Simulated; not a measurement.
**C₂H₈AlFSi: single points with varied inputs**

Aim: run C₂H₈AlFSi under a spread of inputs, and see what each costs and gives.

Computed with an electronic-structure code, Gaussian basis. Level: the settings change from run to run.

## Step 1: The relaxed structure

The geometry comes from an earlier relaxation with PBE0-D4 in a triple-zeta def2 set; it is a stationary point, not always the lowest conformer.

SMILES `C[Si](C)(F)[AlH2]`, 13 atoms, charge 0, spin multiplicity 1.

Atoms are counted from 1 here; the program's logs count them from 0.

Bond lengths: C1–Si2 1.870 Å, C1–H6 1.094 Å, C1–H7 1.092 Å, C1–H8 1.094 Å, Si2–C3 1.868 Å, Si2–F4 1.624 Å, Si2–Al5 2.484 Å, C3–H9 1.094 Å, C3–H10 1.092 Å, C3–H11 1.094 Å, Al5–H12 1.593 Å, Al5–H13 1.592 Å. Angles: Si2–C1–H6 110.5°, Si2–C1–H7 111.5°, Si2–C1–H8 110.7°, H6–C1–H7 108.2°, H6–C1–H8 107.9°, H7–C1–H8 108.0°, C1–Si2–C3 109.6°, C1–Si2–F4 106.7°, C1–Si2–Al5 113.1°, C3–Si2–F4 106.7°, C3–Si2–Al5 113.9°, F4–Si2–Al5 106.3°, Si2–C3–H9 110.3°, Si2–C3–H10 111.6°, Si2–C3–H11 110.7°, H9–C3–H10 107.7°, H9–C3–H11 108.1°, H10–C3–H11 108.3° and more.

## Step 2: B2PLYP/cc-pVTZ-DK

Options: charge +1, multiplicity 2, coordinates scaled by 1.12, the search for lower states set to full.

Contents of in.yaml:

```yaml
crystal:
  periodic: [false, false, false]
  atoms:
    - {symbol: C, position_ang: [-1.984616, 0.128571, -0.235967]}
    - {symbol: Si, position_ang: [0.095929, 0.176167, -0.467047]}
    - {symbol: C, position_ang: [0.850267, -1.775100, -0.451800]}
    - {symbol: F, position_ang: [0.422516, 0.849908, -2.124349]}
    - {symbol: Al, position_ang: [1.354689, 1.885089, 1.330812]}
    - {symbol: H, position_ang: [-2.495820, -0.571965, -1.101773]}
    - {symbol: H, position_ang: [-2.470763, 1.248439, -0.314187]}
    - {symbol: H, position_ang: [-2.288712, -0.339859, 0.854874]}
    - {symbol: H, position_ang: [0.652104, -2.299967, 0.637609]}
    - {symbol: H, position_ang: [2.055655, -1.794516, -0.659786]}
    - {symbol: H, position_ang: [0.301770, -2.458347, -1.308197]}
    - {symbol: H, position_ang: [2.643027, 1.310004, 2.423374]}
    - {symbol: H, position_ang: [0.886804, 3.602601, 1.433123]}
basis:
  gaussian: {orbitals: cc-pVTZ-DK}
total_charge: 1
magnetization: {spin_polarized: true, initial_magnetization: 1}
hamiltonian: {xc: {name: B2PLYP}}
scf: {lower_state_search: full}
output: {forces: true}
```

Launch:

```sh
> dft run in.yaml --threads 4 --pin off --events-out ev --progress --plain --max-ram 10444MiB
```

The program printed (excerpt; [...] marks lines left out):

```text
Functional definition: B2PLYP
  name "B2PLYP"
  cite "Grimme, J. Chem. Phys. 124, 034108 (2006) doi:10.1063/1.2148954"
  cite "Becke, Phys. Rev. A 38, 3098 (1988) doi:10.1103/PhysRevA.38.3098"
  cite "Lee, Yang & Parr, Phys. Rev. B 37, 785 (1988) doi:10.1103/PhysRevB.37.785"
[...]
1574 factors; integrals over basis functions are off by at most 1.0e-3 eV
[...]
mean field -19402.32859023 eV, -713.0224243205 hartree, gradient 6.7e-6 eV, S^2 0.764477; 12 other end points of the search recorded, 0 dependent functions left out
13 core orbitals not correlated: weight in the atoms' cores, before any rotation towards them, 1.000 or more for the frozen orbitals, at most 0.000 for the correlated occupied ones
reference -19402.32879878 eV, -713.0224319844 hartree; 15, 14 occupied and 242, 243 virtual orbitals, 1574 factors
second order -26.86793567 eV of doubles, -0.00000000 eV of singles
[...]
Total energy: -19409.58314141 eV, -713.2890241589 hartree
Relativity: scalar
Atom 0 at    -1.984616     0.128571    -0.235967 Å, force    -1.425502     0.603314     0.712362 eV/Å
Atom 1 at     0.095929     0.176167    -0.467047 Å, force    -1.638891    -1.960502    -4.451617 eV/Å
Atom 2 at     0.850267    -1.775100    -0.451800 Å, force     1.163170    -1.122575     0.540304 eV/Å
Atom 3 at     0.422516     0.849908    -2.124349 Å, force    -0.539193    -1.282377     4.191255 eV/Å
Atom 4 at     1.354689     1.885089     1.330812 Å, force     1.278870     1.782058     1.726349 eV/Å
Atom 5 at    -2.495820    -0.571965    -1.101773 Å, force     1.743848     1.742035     2.019599 eV/Å
Atom 6 at    -2.470763     1.248439    -0.314187 Å, force     1.338580    -2.921796     0.171707 eV/Å
Atom 7 at    -2.288712    -0.339859     0.854874 Å, force     0.971095     1.211922    -2.796216 eV/Å
Atom 8 at     0.652104    -2.299967     0.637609 Å, force     0.442750     1.525342    -2.774648 eV/Å
Atom 9 at     2.055655    -1.794516    -0.659786 Å, force    -3.176010     0.120992     0.512451 eV/Å
Atom 10 at     0.301770    -2.458347    -1.308197 Å, force     1.178705     2.142143     2.047414 eV/Å
Atom 11 at     2.643027     1.310004     2.423374 Å, force    -1.501778     0.159495    -1.421835 eV/Å
Atom 12 at     0.886804     3.602601     1.433123 Å, force     0.164356    -2.000052    -0.477124 eV/Å
Dipole moment:     0.085440     0.028438     0.936167 e Å
```

It took 73 s on 4 threads, shared host; peak memory 1.3 GiB.

Largest force 5.133 eV/Å, ⟨S²⟩ 0.764.

## Step 3: CAM-B3LYP/def2-TZVPP

Set apart from the defaults: density fitting with def2-universal-jkfit, D3(BJ) dispersion, relativity set to scalar, high accuracy.

Contents of in.yaml:

```yaml
crystal:
  periodic: [false, false, false]
  atoms:
    - {symbol: C, position_ang: [-1.771979, 0.114796, -0.210684]}
    - {symbol: Si, position_ang: [0.085651, 0.157292, -0.417006]}
    - {symbol: C, position_ang: [0.759167, -1.584911, -0.403392]}
    - {symbol: F, position_ang: [0.377246, 0.758846, -1.896740]}
    - {symbol: Al, position_ang: [1.209544, 1.683115, 1.188225]}
    - {symbol: H, position_ang: [-2.228411, -0.510683, -0.983726]}
    - {symbol: H, position_ang: [-2.206038, 1.114678, -0.280525]}
    - {symbol: H, position_ang: [-2.043493, -0.303446, 0.763281]}
    - {symbol: H, position_ang: [0.582236, -2.053542, 0.569294]}
    - {symbol: H, position_ang: [1.835406, -1.602246, -0.589095]}
    - {symbol: H, position_ang: [0.269437, -2.194953, -1.168033]}
    - {symbol: H, position_ang: [2.359845, 1.169647, 2.163727]}
    - {symbol: H, position_ang: [0.791789, 3.216608, 1.279574]}
basis:
  gaussian: {orbitals: def2-TZVPP, fitting: {mean_field: def2-universal-jkfit}}
hamiltonian: {xc: {name: CAM-B3LYP}, dispersion: d3bj, pseudopotentials: {relativity: scalar}}
accuracy: high
output: {forces: true}
```

Launched as before.

The program printed (excerpt; [...] marks lines left out):

```text
Functional definition: CAM-B3LYP
  name "CAM-B3LYP"
  cite "Yanai, Tew & Handy, Chem. Phys. Lett. 393, 51 (2004) doi:10.1016/j.cplett.2004.06.011"
  cite "Iikura, Tsuneda, Yanai & Hirao, J. Chem. Phys. 115, 3540 (2001) doi:10.1063/1.1383587"
  cite "Becke, Phys. Rev. A 38, 3098 (1988) doi:10.1103/PhysRevA.38.3098"
  cite "Lee, Yang & Parr, Phys. Rev. B 37, 785 (1988) doi:10.1103/PhysRevB.37.785"
  cite "Vosko, Wilk & Nusair, Can. J. Phys. 58, 1200 (1980) doi:10.1139/p80-159"
[...]
  # Exact exchange under (alpha + beta erf(omega r))/r, Becke's under what is left of 1/r.
[...]
627 factors; integrals over basis functions are off by at most 1.6e0 eV
627 factors; integrals over basis functions are off by at most 1.9e-5 eV
[...]
mean field -19427.37946387 eV, -713.9430269465 hartree, gradient 2.9e-8 eV, S^2 0.000000; 0 other end points of the search recorded, 0 dependent functions left out
[...]
Atom 3 at     0.377246     0.758846    -1.896740 Å, force    -0.010846    -0.020060     0.029071 eV/Å
Atom 4 at     1.209544     1.683115     1.188225 Å, force     0.027991     0.042035     0.034063 eV/Å
Atom 5 at    -2.228411    -0.510683    -0.983726 Å, force     0.031656     0.065006     0.079659 eV/Å
Atom 6 at    -2.206038     1.114678    -0.280525 Å, force     0.032054    -0.095065     0.006190 eV/Å
Atom 7 at    -2.043493    -0.303446     0.763281 Å, force     0.018233     0.036383    -0.086002 eV/Å
Atom 8 at     0.582236    -2.053542     0.569294 Å, force     0.016537     0.033628    -0.089067 eV/Å
Atom 9 at     1.835406    -1.602246    -0.589095 Å, force    -0.099464    -0.004827     0.013504 eV/Å
Atom 10 at     0.269437    -2.194953    -1.168033 Å, force     0.055334     0.049392     0.077085 eV/Å
Atom 11 at     2.359845     1.169647     2.163727 Å, force    -0.121860     0.051350    -0.104465 eV/Å
Atom 12 at     0.791789     3.216608     1.279574 Å, force     0.042786    -0.163585    -0.009669 eV/Å
Dipole moment:    -0.143120    -0.247082     0.222661 e Å
```

Wall time 7 s (4 threads, shared host); peak memory 0.88 GiB.

Largest force 0.169 eV/Å, dipole 1.74 D.

## Step 4: r2SCAN0/aug-pcseg-2

This run has atoms shaken by 0.03 Å, D3(BJ) dispersion, the search for lower states set to off.

Contents of in.yaml:

```yaml
crystal:
  periodic: [false, false, false]
  atoms:
    - {symbol: C, position_ang: [-1.767437, 0.122807, -0.243396]}
    - {symbol: Si, position_ang: [0.115860, 0.199016, -0.403617]}
    - {symbol: C, position_ang: [0.743722, -1.563626, -0.423674]}
    - {symbol: F, position_ang: [0.423398, 0.729171, -1.891516]}
    - {symbol: Al, position_ang: [1.204363, 1.705408, 1.230451]}
    - {symbol: H, position_ang: [-2.256404, -0.520787, -0.981933]}
    - {symbol: H, position_ang: [-2.170482, 1.124744, -0.270430]}
    - {symbol: H, position_ang: [-2.073199, -0.322894, 0.798651]}
    - {symbol: H, position_ang: [0.540240, -2.049337, 0.592563]}
    - {symbol: H, position_ang: [1.833019, -1.621643, -0.636674]}
    - {symbol: H, position_ang: [0.239347, -2.163634, -1.114298]}
    - {symbol: H, position_ang: [2.370121, 1.209375, 2.215443]}
    - {symbol: H, position_ang: [0.816049, 3.226833, 1.286056]}
basis:
  gaussian: {orbitals: aug-pcseg-2}
hamiltonian: {xc: {name: r2SCAN0}, dispersion: d3bj}
scf: {lower_state_search: off}
output: {forces: true}
```

Launched as before.

The program printed (excerpt; [...] marks lines left out):

```text
Warning: the engine holds no damping parameters fitted to this dispersion correction and functional, so the run takes those fitted to r2scan0 beside the three-body term, which d3bj leaves out (hamiltonian.dispersion, under Limitations)
Functional definition: r2SCAN0
  name "r2SCAN0"
  cite "Bursch, Neugebauer, Ehlert & Grimme, J. Chem. Phys. 156, 134105 (2022) doi:10.1063/5.0086040"
  cite "Furness, Kaplan, Ning, Perdew & Sun, J. Phys. Chem. Lett. 11, 8208 (2020) doi:10.1021/acs.jpclett.0c02405"
  cite "Furness, Kaplan, Ning, Perdew & Sun, J. Phys. Chem. Lett. 11, 9248 (2020) doi:10.1021/acs.jpclett.0c03077"
  parent r2scan
[...]
1777 factors; their error is unknown
[...]
mean field -19395.48700127 eV, -712.7710005634 hartree, gradient 4.5e-6 eV, S^2 0.000000; 0 other end points of the search recorded, 0 dependent functions left out
[...]
reference -19395.48702231 eV, -712.7710013366 hartree; 28, 28 occupied and 394, 394 virtual orbitals, 1777 factors
[...]
Atom 3 at     0.423398     0.729171    -1.891516 Å, force     0.028066     0.298310    -0.025159 eV/Å
Atom 4 at     1.204363     1.705408     1.230451 Å, force     0.327796    -0.122129     0.098659 eV/Å
Atom 5 at    -2.256404    -0.520787    -0.981933 Å, force     0.245255     0.301071     0.020748 eV/Å
Atom 6 at    -2.170482     1.124744    -0.270430 Å, force    -0.297829     0.129488    -0.134194 eV/Å
Atom 7 at    -2.073199    -0.322894     0.798651 Å, force     0.689230     0.870955    -1.884984 eV/Å
Atom 8 at     0.540240    -2.049337     0.592563 Å, force     0.494405     0.710313    -1.303415 eV/Å
Atom 9 at     1.833019    -1.621643    -0.636674 Å, force    -0.766024     0.000498     0.277621 eV/Å
Atom 10 at     0.239347    -2.163634    -1.114298 Å, force    -0.817829    -0.758020    -1.250452 eV/Å
Atom 11 at     2.370121     1.209375     2.215443 Å, force    -0.244984     0.031589    -0.164932 eV/Å
Atom 12 at     0.816049     3.226833     1.286056 Å, force    -0.078775     0.134080     0.021392 eV/Å
Dipole moment:    -0.142296    -0.185424     0.252319 e Å
Checks for a lower state left out: stability, starts, cluster_reference, orbital_swaps, neighbouring_geometries, increment
```

Run time: 13 s. Hardware: 4 threads, shared host; peak memory 2.1 GiB.

Largest force 2.795 eV/Å, dipole 1.65 D.

## Step 5: BHLYP/x2c-TZVPPall

Set apart from the defaults: atoms shaken by 0.03 Å, a point charge of 0.50 e beside it, D3(BJ) with three-body dispersion, the search for lower states set to off.

Contents of in.yaml:

```yaml
crystal:
  periodic: [false, false, false]
  atoms:
    - {symbol: C, position_ang: [-1.779914, 0.049112, -0.181435]}
    - {symbol: Si, position_ang: [0.095275, 0.155879, -0.406036]}
    - {symbol: C, position_ang: [0.717333, -1.606200, -0.394174]}
    - {symbol: F, position_ang: [0.397853, 0.773964, -1.941884]}
    - {symbol: Al, position_ang: [1.156463, 1.737172, 1.207386]}
    - {symbol: H, position_ang: [-2.246579, -0.536237, -0.962657]}
    - {symbol: H, position_ang: [-2.222721, 1.141570, -0.239673]}
    - {symbol: H, position_ang: [-2.051624, -0.282960, 0.710939]}
    - {symbol: H, position_ang: [0.580429, -2.056064, 0.593000]}
    - {symbol: H, position_ang: [1.855965, -1.621642, -0.579446]}
    - {symbol: H, position_ang: [0.278753, -2.196305, -1.179799]}
    - {symbol: H, position_ang: [2.364101, 1.210054, 2.166833]}
    - {symbol: H, position_ang: [0.786499, 3.195005, 1.290591]}
basis:
  gaussian: {orbitals: x2c-TZVPPall, point_charges: [{charge: 0.50, position_ang: [5.490, 0.173, -0.788]}]}
hamiltonian: {xc: {name: BHLYP}, dispersion: d3bjatm}
scf: {lower_state_search: off}
```

Same command.

The program printed (excerpt; [...] marks lines left out):

```text
Functional definition: BHLYP
  name "BHLYP"
  cite "Becke, J. Chem. Phys. 98, 1372 (1993) doi:10.1063/1.464304"
  cite "Becke, Phys. Rev. A 38, 3098 (1988) doi:10.1103/PhysRevA.38.3098"
  cite "Lee, Yang & Parr, Phys. Rev. B 37, 785 (1988) doi:10.1103/PhysRevB.37.785"
[...]
1725 factors; their error is unknown
[...]
mean field -19429.14853615 eV, -714.0080391536 hartree, gradient 5.7e-6 eV, S^2 0.000000; 0 other end points of the search recorded, 0 dependent functions left out
reference -19429.14876467 eV, -714.0080475516 hartree; 28, 28 occupied and 261, 261 virtual orbitals, 1725 factors
Total energy: -19429.54422509 eV, -714.0225804538 hartree
Relativity: scalar
Checks for a lower state left out: stability, starts, cluster_reference, orbital_swaps, neighbouring_geometries, increment
```

It took 2 s on 4 threads, shared host; peak memory 0.64 GiB.

## Step 6: RPA/aug-cc-pVTZ

Set apart from the defaults: charge +1, multiplicity 2, restricted open-shell orbitals, atoms shaken by 0.03 Å.

Contents of in.yaml:

```yaml
crystal:
  periodic: [false, false, false]
  atoms:
    - {symbol: C, position_ang: [-1.740071, 0.098799, -0.160493]}
    - {symbol: Si, position_ang: [0.071325, 0.159653, -0.400033]}
    - {symbol: C, position_ang: [0.730509, -1.537501, -0.384870]}
    - {symbol: F, position_ang: [0.395990, 0.742231, -1.917605]}
    - {symbol: Al, position_ang: [1.165230, 1.694012, 1.194099]}
    - {symbol: H, position_ang: [-2.255598, -0.542657, -0.990466]}
    - {symbol: H, position_ang: [-2.227489, 1.101261, -0.333376]}
    - {symbol: H, position_ang: [-2.046926, -0.294965, 0.753052]}
    - {symbol: H, position_ang: [0.574754, -2.068167, 0.546703]}
    - {symbol: H, position_ang: [1.788012, -1.603735, -0.573230]}
    - {symbol: H, position_ang: [0.297009, -2.199024, -1.162595]}
    - {symbol: H, position_ang: [2.345648, 1.216510, 2.172100]}
    - {symbol: H, position_ang: [0.825927, 3.197742, 1.246865]}
basis:
  gaussian: {orbitals: aug-cc-pVTZ}
total_charge: 1
magnetization: {spin_polarized: false, initial_magnetization: 1}
hamiltonian: {xc: {name: HF}}
correlation: {method: rpa}
```

Launched as before.

The program printed:

```text
Functional definition: HF
  name "HF"
  cite "Fock, Z. Phys. 61, 126 (1930) doi:10.1007/BF01340294"
  parent pbe
  exchange = exact_x
  correlation = 0
2387 factors; integrals over basis functions are off by at most 1.5e-3 eV
mean field evaluation 1: about -19325.2915 eV, gradient 6.0e1 eV
mean field evaluation 2: about -19325.3014 eV, gradient 6.0e1 eV
mean field evaluation 4: about -19333.8115 eV, gradient 6.2e0 eV
mean field evaluation 8: about -19334.0586 eV, gradient 2.1e-1 eV
mean field evaluation 16: about -19334.0483 eV, gradient 1.1e0 eV
mean field -19334.05912444 eV, -710.5135677273 hartree, gradient 1.9e-6 eV, S^2 0.750000; 2 other end points of the search recorded, 0 dependent functions left out
mean field evaluation 32: about -19334.1376 eV, gradient 2.0e-4 eV
13 core orbitals not correlated: weight in the atoms' cores, before any rotation towards them, 1.000 or more for the frozen orbitals, at most 0.000 for the correlated occupied ones
reference -19334.05912444 eV, -710.5135677273 hartree; 15, 14 occupied and 394, 395 virtual orbitals, 2387 factors
Total energy: -19361.45861650 eV, -711.5204804885 hartree
```

It took 46 s on 4 threads, shared host; peak memory 2.6 GiB.

## Step 7: r2SCANh/def2-mTZVP

Contents of in.yaml:

```yaml
crystal:
  periodic: [false, false, false]
  atoms:
    - {symbol: C, position_ang: [-1.771979, 0.114796, -0.210684]}
    - {symbol: Si, position_ang: [0.085651, 0.157292, -0.417006]}
    - {symbol: C, position_ang: [0.759167, -1.584911, -0.403392]}
    - {symbol: F, position_ang: [0.377246, 0.758846, -1.896740]}
    - {symbol: Al, position_ang: [1.209544, 1.683115, 1.188225]}
    - {symbol: H, position_ang: [-2.228411, -0.510683, -0.983726]}
    - {symbol: H, position_ang: [-2.206038, 1.114678, -0.280525]}
    - {symbol: H, position_ang: [-2.043493, -0.303446, 0.763281]}
    - {symbol: H, position_ang: [0.582236, -2.053542, 0.569294]}
    - {symbol: H, position_ang: [1.835406, -1.602246, -0.589095]}
    - {symbol: H, position_ang: [0.269437, -2.194953, -1.168033]}
    - {symbol: H, position_ang: [2.359845, 1.169647, 2.163727]}
    - {symbol: H, position_ang: [0.791789, 3.216608, 1.279574]}
basis:
  gaussian: {orbitals: def2-mTZVP}
hamiltonian: {xc: {name: r2SCANh}}
```

Same command.

The program printed (excerpt; [...] marks lines left out):

```text
Functional definition: r2SCANh
  name "r2SCANh"
  cite "Bursch, Neugebauer, Ehlert & Grimme, J. Chem. Phys. 156, 134105 (2022) doi:10.1063/5.0086040"
  cite "Furness, Kaplan, Ning, Perdew & Sun, J. Phys. Chem. Lett. 11, 8208 (2020) doi:10.1021/acs.jpclett.0c02405"
  cite "Furness, Kaplan, Ning, Perdew & Sun, J. Phys. Chem. Lett. 11, 9248 (2020) doi:10.1021/acs.jpclett.0c03077"
  parent r2scan
[...]
1308 factors; their error is unknown
[...]
mean field -19395.17787267 eV, -712.7596402968 hartree, gradient 8.5e-6 eV, S^2 0.000000; 0 other end points of the search recorded, 0 dependent functions left out
reference -19395.17788714 eV, -712.7596408286 hartree; 28, 28 occupied and 97, 97 virtual orbitals, 1308 factors
Total energy: -19395.17788714 eV, -712.7596408286 hartree
```

It took 2.2 s on 4 threads, shared host.

## Step 8: B3LYP/def2-SVPD

This run has coordinates scaled by 1.25, a point charge of -1.00 e beside it.

Contents of in.yaml:

```yaml
crystal:
  periodic: [false, false, false]
  atoms:
    - {symbol: C, position_ang: [-2.214973, 0.143494, -0.263356]}
    - {symbol: Si, position_ang: [0.107063, 0.196615, -0.521258]}
    - {symbol: C, position_ang: [0.948959, -1.981138, -0.504241]}
    - {symbol: F, position_ang: [0.471558, 0.948558, -2.370926]}
    - {symbol: Al, position_ang: [1.511930, 2.103894, 1.485281]}
    - {symbol: H, position_ang: [-2.785513, -0.638354, -1.229658]}
    - {symbol: H, position_ang: [-2.757548, 1.393347, -0.350656]}
    - {symbol: H, position_ang: [-2.554366, -0.379307, 0.954101]}
    - {symbol: H, position_ang: [0.727795, -2.566928, 0.711618]}
    - {symbol: H, position_ang: [2.294257, -2.002808, -0.736368]}
    - {symbol: H, position_ang: [0.336797, -2.743691, -1.460041]}
    - {symbol: H, position_ang: [2.949806, 1.462058, 2.704659]}
    - {symbol: H, position_ang: [0.989737, 4.020761, 1.599468]}
basis:
  gaussian: {orbitals: def2-SVPD, point_charges: [{charge: -1.00, position_ang: [6.150, 0.781, -0.472]}]}
hamiltonian: {xc: {name: B3LYP}}
```

The command is unchanged.

The program printed (excerpt; [...] marks lines left out):

```text
Functional definition: B3LYP
  name "B3LYP"
  cite "Stephens, Devlin, Chabalowski & Frisch, J. Phys. Chem. 98, 11623 (1994) doi:10.1021/j100096a001"
  cite "Becke, Phys. Rev. A 38, 3098 (1988) doi:10.1103/PhysRevA.38.3098"
  cite "Lee, Yang & Parr, Phys. Rev. B 37, 785 (1988) doi:10.1103/PhysRevB.37.785"
  cite "Vosko, Wilk & Nusair, Can. J. Phys. 58, 1200 (1980) doi:10.1139/p80-159"
[...]
1510 factors; their error is unknown
[...]
mean field -19381.66110411 eV, -712.2629082144 hartree, gradient 3.0e-5 eV, S^2 0.000000; 0 other end points of the search recorded, 0 dependent functions left out
reference -19381.66152766 eV, -712.2629237795 hartree; 28, 28 occupied and 147, 147 virtual orbitals, 1510 factors
Total energy: -19381.66152766 eV, -712.2629237795 hartree
```

It took 1.9 s on 4 threads, shared host.

(Part 1 of 2 ends here.)
